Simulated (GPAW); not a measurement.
# CdIn (P-6m2) in GPAW: convergence with plane-wave cutoff (eV)

Aim: find how far plane-wave cutoff (eV) must go before the results for CdIn settle, at PBEsol. This setting moves, with any that are tied to it; all else stays.

All numbers are computed with GPAW 26.7.0; they aren't measurements. Logs are shortened: lines on timing, memory, paths and dates and some standing lists are left out, and cuts for length are marked. The log counts tension as positive stress, the text compression.

### Step 1. Starting point

The structure is hexagonal, space group P-6m2 (No. 187). The conventional cell has a = 3.140 Å, b = 3.140 Å, c = 5.772 Å, α = 90.00°, β = 90.00°, γ = 120.00°. Around In (site symmetry -6m2) lie 6 In at 3.14 Å and 6 Cd at 3.41 Å. Cd (site symmetry -6m2) is surrounded by 6 Cd at 3.14 Å and 6 In at 3.41 Å.

The cell comes from a database or a generator and needn't be the stable form of this composition.

### Step 2. With plane-wave cutoff (eV) 200

Input file run.py:

```python
from ase import Atoms
from ase.dft.bandgap import bandgap
from ase.io import write
from ase.units import GPa
from gpaw import GPAW, PW, setup_paths

setup_paths.insert(0, '.')

atoms = Atoms(['In', 'Cd'],
              cell=[[3.1401147899, 0.0, 0.0],
                    [-1.570057395, 2.7194191789, 0.0],
                    [0.0, 0.0, 5.77184797]],
              scaled_positions=[[0.6666666667, 0.3333333333, 0.0],
                                [0.0, 0.0, 0.5]],
              pbc=True)

calc = GPAW(mode=PW(200),
            xc='PBEsol',
            kpts={'size': (7, 7, 4), 'gamma': True},
            occupations={'name': 'fermi-dirac', 'width': 0.05},
            nbands=22,
            convergence={'density': 1e-05, 'energy': 1e-05},
            maxiter=100,
            txt='gpaw.txt')
atoms.calc = calc
energy = atoms.get_potential_energy()
forces = atoms.get_forces()
stress = atoms.get_stress()
calc.write('gs.gpw')
write('result.traj', atoms)
print(f'Energy: {energy:.6f} eV')
print('Forces (eV/A):')
print(forces.round(4))
print('Stress (GPa):', (stress / GPa).round(3))
print('Fermi level:', round(calc.get_fermi_level(), 4), 'eV')
print(f'Gap: {bandgap(calc)[0]:.4f} eV, direct: {bandgap(calc, direct=True)[0]:.4f} eV')
```

Potentials or basis: PAW data sets generated in the run's folder for this functional, pw.

Command:

```sh
> gpaw-setup -f PBEsol Cd In
> OMP_NUM_THREADS=1 python run.py
```

gpaw.txt:

```text
__  _  _
 | _ |_)|_||  |
 |__||  | ||/\| - 26.7.0

Input parameters:
  mode=PW(ecut=200.0),
  convergence={'density': 1e-05, 'energy': 1e-05},
  kpts=MonkhorstPack(size=(7, 7, 4), gamma=True),
  maxiter=100,
  nbands=22,
  occupations=Occupations(name='fermi-dirac', width=0.05),
  xc=XC(name='PBEsol')

Diagonalizing LCAO Hamiltonian
Converting LCAO to pw mode

       Cd

            In

Atoms  # Å, Bohr magnetons
|   | symbol |        x |        y |        z |    initial magnetic moments |
|---|--------|----------|----------|----------|-----------------------------|
| 0 |     In | 1.570057 | 0.906473 | 0.000000 | ( 0.0000,  0.0000,  0.0000) |
| 1 |     Cd | 0.000000 | 0.000000 | 2.885924 | ( 0.0000,  0.0000,  0.0000) |

Unit cell  # Å
| periodic |         x |        y |        z |  lengths |     angles |
|----------|-----------|----------|----------|----------|------------|
|      yes |  3.140115 | 0.000000 | 0.000000 | 3.140115 |  90.000000 |
|      yes | -1.570057 | 2.719419 | 0.000000 | 3.140115 |  90.000000 |
|      yes |  0.000000 | 0.000000 | 5.771848 | 5.771848 | 120.000000 |

Number of symmetries: 12
Symmetry operations  # r_c * U_cc + t_c -> r_c
|    | kind |            matrix            |
|----|------|------------------------------|
|  0 |  σ   |  1, 1, 0,  0,-1, 0,  0, 0, 1 |
|  1 |  C2  |  1, 1, 0,  0,-1, 0,  0, 0,-1 |
|  2 |  E   |  1, 0, 0,  0, 1, 0,  0, 0, 1 |
|  3 |  σ   |  1, 0, 0,  0, 1, 0,  0, 0,-1 |
|  4 |  C3  |  0, 1, 0, -1,-1, 0,  0, 0, 1 |
|  5 |  S3  |  0, 1, 0, -1,-1, 0,  0, 0,-1 |
|  6 |  σ   |  0,-1, 0, -1, 0, 0,  0, 0, 1 |
|  7 |  C2  |  0,-1, 0, -1, 0, 0,  0, 0,-1 |
|  8 |  σ   | -1, 0, 0,  1, 1, 0,  0, 0, 1 |
|  9 |  C2  | -1, 0, 0,  1, 1, 0,  0, 0,-1 |
| 10 |  C3  | -1,-1, 0,  1, 0, 0,  0, 0, 1 |
| 11 |  S3  | -1,-1, 0,  1, 0, 0,  0, 0,-1 |

BZ-sampling:
  Number of BZ points: 196
  Number of IBZ points: 24

  Monkhorst-Pack size: [7, 7, 4]
  Monkhorst-Pack shift: [0.0, 0.0, 0.125]

K-points  # in reciprocal-cell coordinates
|     |                                coordinates |     weight |
|-----|--------------------------------------------|------------|
|   0 | (  0.00000000,   0.00000000,   0.00000000) | 0.00510204 |
[... 95 lines left out ...]
  Pratt-step length: 0.05
  Maximum mixing coefficient: 0.75
  Old densities: 10
  SVD Regularization: 0.005
  Good broyden scale: 1.0
  Trust region scale: 1.0
  Backstep threshold: 4.0
  History deletion threshold: 6.0
  Fourier metric: weight=20.0, sigma=0.015

occupation numbers:
  Fermi-Dirac:
    width: 0.0500  # eV

poisson solver:
  ecut: 1600.0  # eV

xc functional:
  name: PBEsol with 2 nearest neighbor stencil

convergence criteria:
- Maximum integral of absolute [dens]ity change: 1e-05 electrons / valence electron
- Maximum [total energy] change in last 3 cyles: 1e-05 eV / valence electron
- Maximum integral of absolute [eigenst]ate change: 4e-08 eV^2 / valence electron
maximum number of iterations: 100

SCF iterations
|iter     | |      energy | eigst |  dens |
|---------|-|-------------|-------|-------|
|iter:   1| |   -2.546051 | -1.10 |       |
|iter:   2| |   -2.507011 | -3.11 | -1.45 |
|iter:   3| |   -2.377077 | -3.15 | -1.49 |
|iter:   4| |   -2.371169 | -4.69 | -1.97 |
|iter:   5| |   -2.370683 | -5.27 | -2.46 |
|iter:   6| |   -2.370684 | -6.28 | -3.32 |
|iter:   7| |   -2.370681c| -7.73c| -4.00 |
|iter:   8| |   -2.370682c| -7.74c| -4.38 |
|iter:   9| |   -2.370682c| -8.22c| -5.37c|

Converged in 9 steps
Energy contributions relative to reference atoms: (reference = -312004.919572)

Energy contributions:
  Kinetic:           8.324688
  Coulomb:          -5.704615
  Zero:              1.096668
  External:          0.000000
  Xc:               -6.085619
  Entropy:          -0.003609
  Spinorbit:         0.000000
  ----------------------------
  Free energy:      -2.372486
  Extrapolated:     -2.370682

dipole moment: (-2.395697, -10.679102, -19.617018)  # |e|*Ang

Fermi level: 6.805
Eigenvalues  # (at kpt = [0.000, 0.000, 0.000])
| band index |      eig [eV] | occ [0-2] |
|------------|---------------|-----------|
|          0 |        -8.017 |     2.000 |
|        ... |               |           |
|          5 |        -2.565 |     2.000 |
|          6 |        -2.219 |     2.000 |
|          7 |        -1.886 |     2.000 |
|          8 |        -1.885 |     2.000 |
|          9 |        -1.461 |     2.000 |
|         10 |        -1.461 |     2.000 |
[... 9 lines left out ...]
|         20 |        20.589 |     0.000 |
|         21 |        22.925 |     0.000 |

No gap
No difference between direct/indirect transitions

Forces  # eV/Ang
|       x |        y |       z |
|---------|----------|---------|
| 0.00000 |  0.00000 | 0.00000 |  # In   0
| 0.00000 | -0.00000 | 0.00000 |  # Cd   1

Stress tensor  # eV/Ang^3
|        x |        y |        z |
|----------|----------|----------|
| 0.191004 | 0.000000 | 0.000000 |
| 0.000000 | 0.191004 | 0.000000 |
| 0.000000 | 0.000000 | 0.186915 |

# Writing to gs.gpw (mode='')
```

Run time: 6.9 s. Hardware: 1 thread of Arm Neoverse V2, shared host; peak memory 0.12 GiB.

What came out:

| Item | Value |
| --- | --- |
| Free energy | -2.3725 eV |
| Pressure | -30.4 GPa |
| Band gap on the k mesh | none (metal or under the smearing width) |

### Step 3. With plane-wave cutoff (eV) 250

Edit run.py of step 2 so:

```diff
@@ -16,3 +16,3 @@
 
-calc = GPAW(mode=PW(200),
+calc = GPAW(mode=PW(250),
             xc='PBEsol',
```

Potentials or basis: PAW data sets generated in the run's folder for this functional, pw.

Command:

```sh
> gpaw-setup -f PBEsol Cd In
> OMP_NUM_THREADS=1 python run.py
```

It took 7.5 s on 1 thread of Arm Neoverse V2, shared host; peak memory 0.13 GiB.

Results:

```
Free energy            : -3.2997 eV
Pressure               : -1.8 GPa
Band gap on the k mesh : none (metal or under the smearing width)
```

### Step 4. With plane-wave cutoff (eV) 300

Edit run.py of step 3 so:

```diff
@@ -16,3 +16,3 @@
 
-calc = GPAW(mode=PW(250),
+calc = GPAW(mode=PW(300),
             xc='PBEsol',
```

Command:

```sh
> gpaw-setup -f PBEsol Cd In
> OMP_NUM_THREADS=1 python run.py
```

Run time: 8.5 s. Hardware: 1 thread of Arm Neoverse V2, shared host; peak memory 0.13 GiB.

What came out:

* Free energy: -3.4856 eV
* Pressure: -5.4 GPa
* Band gap on the k mesh: none (metal or under the smearing width)

### Step 5. With plane-wave cutoff (eV) 350

Edit run.py of step 4 so:

```diff
@@ -16,3 +16,3 @@
 
-calc = GPAW(mode=PW(300),
+calc = GPAW(mode=PW(350),
             xc='PBEsol',
```

Command:

```sh
> gpaw-setup -f PBEsol Cd In
> OMP_NUM_THREADS=1 python run.py
```

Wall time 9.2 s (1 thread of Arm Neoverse V2, shared host); peak memory 0.13 GiB.

Results:

| Quantity | Value |
| --- | --- |
| Free energy | -3.8740 eV |
| Pressure | -6.7 GPa |
| Band gap on the k mesh | none (metal or under the smearing width) |

### Step 6. With plane-wave cutoff (eV) 400

Edit run.py of step 5 so:

```diff
@@ -16,3 +16,3 @@
 
-calc = GPAW(mode=PW(350),
+calc = GPAW(mode=PW(400),
             xc='PBEsol',
```

Potentials or basis: PAW data sets generated in the run's folder for this functional, pw.

Command:

```sh
> gpaw-setup -f PBEsol Cd In
> OMP_NUM_THREADS=1 python run.py
```

Run time: 9.9 s. Hardware: 1 thread of Arm Neoverse V2, shared host; peak memory 0.14 GiB.

Results:

```yaml
Free_energy: -4.1720 eV
Pressure: -5.1 GPa
Band_gap_on_the_k_mesh: none (metal or under the smearing width)
```

### Step 7. With plane-wave cutoff (eV) 500

Edit run.py of step 6 so:

```diff
@@ -16,3 +16,3 @@
 
-calc = GPAW(mode=PW(400),
+calc = GPAW(mode=PW(500),
             xc='PBEsol',
```

Command:

```sh
> gpaw-setup -f PBEsol Cd In
> OMP_NUM_THREADS=1 python run.py
```

Run time: 14 s. Hardware: 1 thread of Arm Neoverse V2, shared host; peak memory 0.15 GiB.

The run converged. Its results:

```yaml
Free_energy: -4.3924 eV
Pressure: -1.9 GPa
Band_gap_on_the_k_mesh: none (metal or under the smearing width)
```

### Step 8. With plane-wave cutoff (eV) 600

Edit run.py of step 7 so:

```diff
@@ -16,3 +16,3 @@
 
-calc = GPAW(mode=PW(500),
+calc = GPAW(mode=PW(600),
             xc='PBEsol',
```

Command:

```sh
> gpaw-setup -f PBEsol Cd In
> OMP_NUM_THREADS=1 python run.py
```

Run time: 17 s. Hardware: 1 thread of Arm Neoverse V2, shared host; peak memory 0.16 GiB.

It converged, with:

```
Free energy            : -4.4165 eV
Pressure               : -1.2 GPa
Band gap on the k mesh : none (metal or under the smearing width)
```

### Step 9. With plane-wave cutoff (eV) 800

Edit run.py of step 8 so:

```diff
@@ -16,3 +16,3 @@
 
-calc = GPAW(mode=PW(600),
+calc = GPAW(mode=PW(800),
             xc='PBEsol',
```

Potentials or basis: PAW data sets generated in the run's folder for this functional, pw.

Command:

```sh
> gpaw-setup -f PBEsol Cd In
> OMP_NUM_THREADS=1 python run.py
```

Wall time 23 s (1 thread of Arm Neoverse V2, shared host); peak memory 0.18 GiB.

The run converged. Its results:

* Free energy: -4.4172 eV
* Pressure: -1.2 GPa
* Band gap on the k mesh: none (metal or under the smearing width)

### Step 10. With plane-wave cutoff (eV) 1000

Edit run.py of step 9 so:

```diff
@@ -16,3 +16,3 @@
 
-calc = GPAW(mode=PW(800),
+calc = GPAW(mode=PW(1000),
             xc='PBEsol',
```

Command:

```sh
> gpaw-setup -f PBEsol Cd In
> OMP_NUM_THREADS=1 python run.py
```

Run time: 29 s. Hardware: 1 thread of Arm Neoverse V2, shared host; peak memory 0.21 GiB.

The run converged. Its results:

- Free energy: -4.4174 eV
- Pressure: -1.2 GPa
- Band gap on the k mesh: none (metal or under the smearing width)

### Step 11. Result

```csv
plane-wave cutoff (eV),"energy less the tightest run, at zero smearing (meV/atom)",pressure (GPa),SCF cycles,CPU time (s),peak memory (GiB)
200,1022.40,-30.38,9,6.9,0.12
250,558.80,-1.82,9,7.5,0.13
300,465.81,-5.41,9,8.5,0.13
350,271.65,-6.74,9,9.2,0.13
400,122.65,-5.07,9,9.9,0.14
500,12.46,-1.89,9,14,0.15
600,0.45,-1.20,9,17,0.16
800,0.08,-1.16,9,23,0.18
1000,0.00,-1.15,9,29,0.21
```

Against the tightest run, the energy stays within 1 meV/atom from 600 on; the pressure stays within 0.1 GPa from 600 on. The tightest run that finished is the yardstick and may itself not be fully converged.
